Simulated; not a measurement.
# Fe3Si (Fm-3m): from the listed cell to zero pressure

Aim: the volume at which the pressure of Fe3Si (Fm-3m) vanishes.

Computed with an electronic-structure code (DFT PBE, scalar-relativistic, plane waves, PAW, unless a step's input says otherwise).

**1. The system as given**

The structure is cubic, space group Fm-3m (No. 225). Conventional cell: a = 5.655 Å, b = 5.655 Å, c = 5.655 Å, α = 90.00°, β = 90.00°, γ = 90.00°. Around Fe (site symmetry m-3m) lie 8 Fe at 2.45 Å. Fe (site symmetry -43m) has 4 Fe at 2.45 Å and 4 Si at 2.45 Å as nearest neighbours. Si (site symmetry m-3m) has 8 Fe at 2.45 Å as nearest neighbours.

As a file:

```xyz
4
Lattice="0.0000 2.8275 2.8275 2.8275 0.0000 2.8275 2.8275 2.8275 0.0000" Properties=species:S:1:pos:R:3 pbc="T T T"
Fe    2.8275    2.8275    2.8275
Fe    1.4138    1.4138    1.4138
Fe    4.2412    4.2412    4.2412
Si    0.0000    0.0000    0.0000
```

The moments start at Fe 2.50 μB.

**2. First run, at the start cell**

File input.yaml:

```yaml
crystal:
  lattice:
    - [0.0, 2.8275, 2.8275]
    - [2.8275, 0.0, 2.8275]
    - [2.8275, 2.8275, 0.0]
  atoms:
    - { symbol: Fe, position: [0.5, 0.5, 0.5], spin: 2.5 }
    - { symbol: Fe, position: [0.25, 0.25, 0.25], spin: 2.5 }
    - { symbol: Fe, position: [0.75, 0.75, 0.75], spin: 2.5 }
    - { symbol: Si, position: [0.0, 0.0, 0.0] }
basis:
  ecutwfc: 420
  ecutrho_ratio: 4
kpoints:
  mp_grid: { grid: [12, 12, 12] }
hamiltonian:
  xc: pbe
scf:
  occupations: { method: gaussian, width: 0.05 }
output:
  forces: true
  stress: true
  eigenvalues: true
  populations: true
magnetization:
  spin_polarized: true
```

Started as:

```sh
$ dft run input.yaml --threads 2 --pin off --max-ram 5120MiB --backend cpu --events-out ev --progress --plain --runs-dir out
```

Standard output (excerpt; [...] marks lines left out):

```text
Warning: RAYON_NUM_THREADS=2 ignored (pool sized by the plan → 2); use --threads N
[...]
Pseudopotentials: kind: paw
Pseudopotential: Fe, paw, valence charge 16, recommended cutoff 420 eV (normal), Fe.paw
Pseudopotential: Si, paw, valence charge 4, recommended cutoff 420 eV (normal), Si.paw
Functional definition: PBE
[...]
Crystal: 4 atoms, lattice volume = 45.210 Å³
Basis set: ecut = 420 eV, 893 PW (Γ), exchange–correlation on 54×54×54 points (8 copies of the dense FFT grid, shifted against one another)
Bands: 36, of which v1, the nominal top of the filled ones, is band 26 counted from 1 (25 counted from 0)
Symmetry: 48 space group operations
Space group: Fm-3m (ITA 225), of the structure as read, at distance tolerance 3.6e-5 Å
Magnetic group: BNS 225.116 (UNI 1618), of the structure as read, at distance tolerance 3.6e-5 Å
k-points: 72 of 1728
[...]
Starting moments: Σ|m| = 7.5 μB on 3 of 4 sites
[...]
SCF iter   1: F=—  HF=-14077.335024 eV  |F-HF|=—  |Δ(HF+E_count)|=         —  Δρ=1.12e-1 (↑1.12e-1 ↓6.38e-2)  dr2=3.34e0  dr2_m=2.24e0  M=5.232 μB ∫|m|=5.499 μB  β_m=0.30  ethr=3.10e-3  ⟨swp⟩=5.5  Hψ=18424  notcnv=0  defer=5
[...]
spin=Collinear: Kerker preconditioning applied to the charge; magnetization (m = ρ↑ − ρ↓) channel mixes plain (no charge-response kernel on spin).
[...]
SCF iter  13: F=-14078.507172 eV  HF=-14078.507172 eV  |F-HF|=8.84e-8  |Δ(HF+E_count)|=   4.05e-9  Δρ=9.35e-6 (↑5.35e-6 ↓9.35e-6)  dr2=9.31e-8  dr2_m=2.03e-9  M=5.110 μB ∫|m|=5.575 μB  ethr=1.11e-10  ⟨swp⟩=6.8  Hψ=20075  notcnv=0
[...]
SCF converged after 13 iterations
Magnetization: 5.1098 μB (28.5549 up, 23.4451 down)
Absolute magnetization: 5.5754 μB (∫|ρ↑−ρ↓|, with the PAW one-centre terms)
Spin contamination: 0.0896 ħ² per cell (⟨S²⟩ above its minimum at these occupations)
Per-site moments (μB) at R_I (Å): [(2.5604756514224865, 1.0100833170452064), (1.3641092287754557, 1.0100833170452064), (1.3641092287754548, 1.0100833170452064), (-0.06640053789917115, 1.0100833170452064)]
Free energy (F): -14078.507172 eV
[...]
E sigma→0 (E₀):  -14078.505413 eV
Entropy (-TS):   -0.003518 eV (-0.879 meV/atom)
Fermi energy:    17.619914 eV
[...]
--- Forces (eV/Å), atoms counted from 1 ---
  atom   1  Fe     0.00000000     0.00000000     0.00000000
  atom   2  Fe     0.00000000    -0.00000000    -0.00000000
  atom   3  Fe     0.00000000     0.00000000     0.00000000
  atom   4  Si    -0.00000000     0.00000000     0.00000000
[...]
--- Stress (GPa, compression-positive) ---
       -5.866495      -0.000000      -0.000000
       -0.000000      -5.866495      -0.000000
       -0.000000       0.000000      -5.866495
  P = ⅓ Tr σ = -5.8665 GPa (-58.665 kbar)
--- Band table (eV; the first three rows and the last of 144) ---
[...]
--- Löwdin populations: 4 sites ---
  site symbol       q [e]    m [muB]
     0     Fe     15.5133     2.6140
     1     Fe     15.7286     1.3943
     2     Fe     15.7286     1.3943
     3     Si      4.4113    -0.1708
  spilling = 0.011885 (of n_electrons = 52.000000)
```

Run time: 26 s. Hardware: 2 threads of Intel Xeon at 2.50GHz (Skylake/Cascade Lake), shared host; peak memory 0.54 GiB.

Result: volume 11.303 Å³/atom, pressure -5.87 GPa, no gap, moments in the atoms' spheres Fe 2.56, 1.36; Si -0.07 μB.

**3. A new volume, run 2**

File input.yaml:

```yaml
crystal:
  lattice:
    - [0.0, 2.7901475891, 2.7901475891]
    - [2.7901475891, 0.0, 2.7901475891]
    - [2.7901475891, 2.7901475891, 0.0]
  atoms:
    - { symbol: Fe, position: [0.5, 0.5, 0.5], spin: 2.82 }
    - { symbol: Fe, position: [0.25, 0.25, 0.25], spin: 1.5 }
    - { symbol: Fe, position: [0.75, 0.75, 0.75], spin: 1.5 }
    - { symbol: Si, position: [0.0, 0.0, 0.0] }
basis:
  ecutwfc: 420
  ecutrho_ratio: 4
kpoints:
  mp_grid: { grid: [12, 12, 12] }
hamiltonian:
  xc: pbe
scf:
  occupations: { method: gaussian, width: 0.05 }
output:
  forces: true
  stress: true
  eigenvalues: true
  populations: true
magnetization:
  spin_polarized: true
```

Started as:

```sh
$ dft run input.yaml --threads 2 --pin off --max-ram 5120MiB --backend cpu --events-out ev --progress --plain --runs-dir out
```

Standard output:

```text
Warning: RAYON_NUM_THREADS=2 ignored (pool sized by the plan → 2); use --threads N
Engine: dft, x86_64-unknown-linux-gnu
[... 4 set-up lines as earlier in the session ...]
  parameter kappa = 0.804
  parameter beta = 0.06672455060314922
  exchange = pbe_x(kappa = kappa, mu = beta*pi^2/3)
  correlation = pbe_c(beta = beta)
Crystal: 4 atoms, lattice volume = 43.442 Å³
Basis set: ecut = 420 eV, 869 PW (Γ), exchange–correlation on 54×54×54 points (8 copies of the dense FFT grid, shifted against one another)
Bands: 35, of which v1, the nominal top of the filled ones, is band 26 counted from 1 (25 counted from 0)
[... 1 set-up line as earlier in the session ...]
Space group: Fm-3m (ITA 225), of the structure as read, at distance tolerance 3.5e-5 Å
Magnetic group: BNS 225.116 (UNI 1618), of the structure as read, at distance tolerance 3.5e-5 Å
k-points: 72 of 1728
Non-local potential: Fe, projectors of the file, l = 0: 3, l = 1: 2, l = 2: 3, l = 3: 1
Non-local potential: Si, projectors of the file, l = 0: 2, l = 1: 2, l = 2: 2
PAW form: soft (Blöchl's): semilocal exchange-correlation on the pseudo side does not see the compensation charge
PAW one-centre angular grid: Fe, 590 points (default); XC on 64 Gauss nodes
PAW one-centre angular grid: Si, 110 points (default); XC on 64 Gauss nodes
Initial density: superposition of atomic densities (chi_scale 0.1, normalization cell)
Starting moments: Σ|m| = 5.82 μB on 3 of 4 sites
Initial wavefunctions: pseudopotential atomic-orbital guess
Functional: x = pbe(κ = 0.804, μ = 0.2195149727645171), c = pbe(β = 0.06672455060314922)
SCF iter   1: F=—  HF=-14077.003830 eV  |F-HF|=—  |Δ(HF+E_count)|=         —  Δρ=8.95e-2 (↑8.95e-2 ↓5.12e-2)  dr2=3.85e0  dr2_m=7.18e-1  M=4.260 μB ∫|m|=4.416 μB  β_m=0.30  ethr=3.10e-3  ⟨swp⟩=5.6  Hψ=17868  notcnv=0
Mixer restart at iter 1: flushing history
preconditioner: auto → Kerker (q_TF=auto, 2.811 Å⁻¹)  [metal: Δε(μ)=0.002 eV  Ē_g=6.972 eV  σ=0.050 eV  W_gap=0.03  n_scr=14 (ndim 8)  ℏωp=29.8 eV  f_vac=0.000  D(μ)=5.33/eV (n_scr^D=64)]
spin=Collinear: Kerker preconditioning applied to the charge; magnetization (m = ρ↑ − ρ↓) channel mixes plain (no charge-response kernel on spin).
SCF iter   2: F=—  HF=-14075.770233 eV  |F-HF|=—  |Δ(HF+E_count)|=    1.23e0  Δρ=3.24e-2 (↑1.23e-2 ↓3.24e-2)  dr2=3.72e-1  dr2_m=1.13e-1  M=4.980 μB ∫|m|=5.213 μB  β_m=0.33  ethr=3.10e-3  ⟨swp⟩=2.4  Hψ=8723  notcnv=0  defer=345
SCF iter   3: F=—  HF=-14076.841990 eV  |F-HF|=—  |Δ(HF+E_count)|=    1.07e0  Δρ=1.96e-2 (↑1.65e-2 ↓1.96e-2)  dr2=1.98e-1  dr2_m=8.43e-2  M=5.047 μB ∫|m|=5.333 μB  β_m=0.66  ethr=7.16e-4  ⟨swp⟩=2.0  Hψ=5987  notcnv=0  defer=345
SCF iter   4: F=—  HF=-14078.255463 eV  |F-HF|=—  |Δ(HF+E_count)|=    1.41e0  Δρ=1.68e-2 (↑1.68e-2 ↓7.82e-3)  dr2=1.75e-1  dr2_m=3.79e-2  M=4.998 μB ∫|m|=5.356 μB  β_m=0.83  ethr=3.80e-4  ⟨swp⟩=3.0  Hψ=8952  notcnv=0  defer=343
SCF iter   5: F=—  HF=-14078.540385 eV  |F-HF|=—  |Δ(HF+E_count)|=   2.85e-1  Δρ=1.27e-2 (↑1.27e-2 ↓9.86e-3)  dr2=9.94e-2  dr2_m=2.09e-2  M=4.989 μB ∫|m|=5.385 μB  β_m=0.64  ethr=3.36e-4  ⟨swp⟩=3.0  Hψ=9842  notcnv=0  defer=349
SCF iter   6: F=—  HF=-14078.526460 eV  |F-HF|=—  |Δ(HF+E_count)|=         —  Δρ=4.70e-3 (↑4.70e-3 ↓4.03e-3)  dr2=4.38e-3  dr2_m=6.94e-3  M=4.945 μB ∫|m|=5.354 μB  β_m=0.64  ethr=1.91e-4  ⟨swp⟩=2.7  Hψ=9320  notcnv=0  defer=351
Mixer restart at iter 6: flushing history
SCF iter   7: F=—  HF=-14078.525964 eV  |F-HF|=—  |Δ(HF+E_count)|=   4.96e-4  Δρ=3.34e-3 (↑9.82e-4 ↓3.34e-3)  dr2=3.01e-3  dr2_m=1.14e-3  M=4.947 μB ∫|m|=5.358 μB  β_m=0.81  ethr=8.42e-6  ⟨swp⟩=2.0  Hψ=7627  notcnv=0  defer=351
SCF iter   8: F=—  HF=-14078.527349 eV  |F-HF|=—  |Δ(HF+E_count)|=   1.38e-3  Δρ=1.89e-3 (↑1.89e-3 ↓5.53e-4)  dr2=6.80e-4  dr2_m=5.20e-4  M=4.959 μB ∫|m|=5.375 μB  β_m=0.84  ethr=5.78e-6  ⟨swp⟩=2.0  Hψ=9093  notcnv=0  defer=354
SCF iter   9: F=—  HF=-14078.526978 eV  |F-HF|=—  |Δ(HF+E_count)|=   3.71e-4  Δρ=3.61e-4 (↑3.38e-4 ↓3.61e-4)  dr2=1.35e-4  dr2_m=1.43e-5  M=4.963 μB ∫|m|=5.380 μB  β_m=0.79  ethr=1.31e-6  ⟨swp⟩=2.0  Hψ=9062  notcnv=0  defer=351
SCF iter  10: F=—  HF=-14078.526958 eV  |F-HF|=—  |Δ(HF+E_count)|=   1.97e-5  Δρ=2.49e-4 (↑2.49e-4 ↓2.18e-4)  dr2=7.28e-5  dr2_m=3.03e-7  M=4.962 μB ∫|m|=5.380 μB  β_m=0.72  ethr=2.59e-7  ⟨swp⟩=2.0  Hψ=8046  notcnv=0  defer=353
SCF iter  11: F=—  HF=-14078.526953 eV  |F-HF|=—  |Δ(HF+E_count)|=   5.08e-6  Δρ=1.70e-4 (↑1.70e-4 ↓1.46e-4)  dr2=3.02e-5  dr2_m=1.78e-7  M=4.962 μB ∫|m|=5.381 μB  β_m=0.86  ethr=1.40e-7  ⟨swp⟩=2.1  Hψ=6377  notcnv=0  defer=353
SCF iter  12: F=—  HF=-14078.526951 eV  |F-HF|=—  |Δ(HF+E_count)|=   1.67e-6  Δρ=3.24e-5 (↑3.24e-5 ↓1.38e-5)  dr2=5.91e-7  dr2_m=7.48e-8  M=4.962 μB ∫|m|=5.381 μB  β_m=0.81  ethr=5.80e-8  ⟨swp⟩=2.0  Hψ=6128  notcnv=0  defer=352
SCF iter  13: F=—  HF=-14078.526951 eV  |F-HF|=—  |Δ(HF+E_count)|=   9.80e-8  Δρ=2.09e-5 (↑1.06e-5 ↓2.09e-5)  dr2=2.43e-7  dr2_m=4.33e-8  M=4.963 μB ∫|m|=5.381 μB  β_m=0.90  ethr=1.14e-9  ⟨swp⟩=2.3  Hψ=7528  notcnv=0  defer=351
SCF iter  14: F=—  HF=-14078.526951 eV  |F-HF|=—  |Δ(HF+E_count)|=   2.72e-8  Δρ=8.08e-6 (↑5.21e-6 ↓8.08e-6)  dr2=2.03e-8  dr2_m=1.30e-8  M=4.963 μB ∫|m|=5.381 μB  β_m=0.95  ethr=4.68e-10  ⟨swp⟩=1.9  Hψ=6124  notcnv=0  defer=351
SCF iter  15: F=-14078.526951 eV  HF=-14078.526951 eV  |F-HF|=1.42e-8  |Δ(HF+E_count)|=  2.62e-10  Δρ=4.26e-6 (↑1.51e-6 ↓4.26e-6)  dr2=1.47e-8  dr2_m=7.96e-10  M=4.963 μB ∫|m|=5.381 μB  ethr=3.90e-11  ⟨swp⟩=7.0  Hψ=18813  notcnv=0
SCF 1 converged in 15 iterations: F = -14078.526951 eV  dr2 = 1.47e-8
SCF converged after 15 iterations
Magnetization: 4.9626 μB (28.4813 up, 23.5187 down)
Absolute magnetization: 5.3818 μB (∫|ρ↑−ρ↓|, with the PAW one-centre terms)
Spin contamination: 0.0814 ħ² per cell (⟨S²⟩ above its minimum at these occupations)
Per-site moments (μB) at R_I (Å): [(2.5135919296497007, 0.9967397106432585), (1.3003688665295778, 0.9967397106432585), (1.3003688665295772, 0.9967397106432585), (-0.058202456482984624, 0.9967397106432585)]
Free energy (F): -14078.526951 eV
Harris-Foulkes:  -14078.526951 eV  (|F-HF|=1.42e-8)
Internal energy: -14078.523942 eV  (E = F + TS)
E sigma→0 (E₀):  -14078.525447 eV
Entropy (-TS):   -0.003009 eV (-0.752 meV/atom)
Fermi energy:    18.450151 eV
--- Per-component energies (eV) ---
  E_band       = -598.723193
  E_kinetic    = 1107.084458
  E_local      = -6975.287689  (includes V_loc(G=0)·N_el)
  E_nonlocal   = 676.296960
  E_hartree    = 2999.920248
  E_xc         = -413.765766
  E_vxc        = -508.900082  (∫ρ·V_xc dr)
  E_paw        = -4610.804635  (= ΣΔE_a)
  E_vpaw       = -897.756668  (= ΣTr[D̂ρ^β])
  E_aug_tail   = 0.002413  (compensation charges beyond the density's cutoff)
  E_ewald      = -6861.969931
  E_smearing   = -0.003009  (= −TS)
  E_closure    = 0.000000  (closes the sum)
  Σ components = -14078.526951   (vs F -14078.526951, Δ=0.00e0)
--- Forces (eV/Å), atoms counted from 1 ---
  atom   1  Fe     0.00000000     0.00000000    -0.00000000
  atom   2  Fe    -0.00000000    -0.00000000     0.00000000
  atom   3  Fe    -0.00000000    -0.00000000     0.00000000
  atom   4  Si    -0.00000000     0.00000000    -0.00000000
  max |Σ_I F_I| component: 4.63e-17 eV/Å
--- Stress (GPa, compression-positive) ---
        2.631509      -0.000000       0.000000
        0.000000       2.631509       0.000000
       -0.000000      -0.000000       2.631509
  P = ⅓ Tr σ = 2.6315 GPa (26.315 kbar)
--- Band table (eV; the first three rows and the last of 144) ---
  k-point 0 ↑: bands = ["-70.1795", "-68.9330", "-68.9151", "-36.2430", "-36.2430", "-36.2430", "-35.0436", "-35.0436", "-35.0436", "-34.9649", "-34.9649", "-34.9649", "6.7767", "13.7850", "13.7850", "14.0653", "14.0653", "14.0653", "15.1788", "15.1788", "15.1788", "17.2362", "17.2362", "17.8147", "17.8147", "17.8147", "18.2279", "18.2279", "22.3057", "22.7777", "22.7777", "22.7777", "23.9807", "23.9807", "23.9807"]
[... 3 lines left out ...]
--- Löwdin populations: 4 sites ---
  site symbol       q [e]    m [muB]
     0     Fe     15.5144     2.5699
     1     Fe     15.7446     1.3310
     2     Fe     15.7446     1.3310
     3     Si      4.3813    -0.1558
  spilling = 0.011830 (of n_electrons = 52.000000)
```

Wall time 29 s (2 threads of Intel Xeon at 2.50GHz (Skylake/Cascade Lake), shared host); peak memory 0.55 GiB.

This gives: volume 10.861 Å³/atom, pressure 2.63 GPa, no gap, moments in the atoms' spheres Fe 2.51, 1.30; Si -0.06 μB.

[end of part 1 of 2]
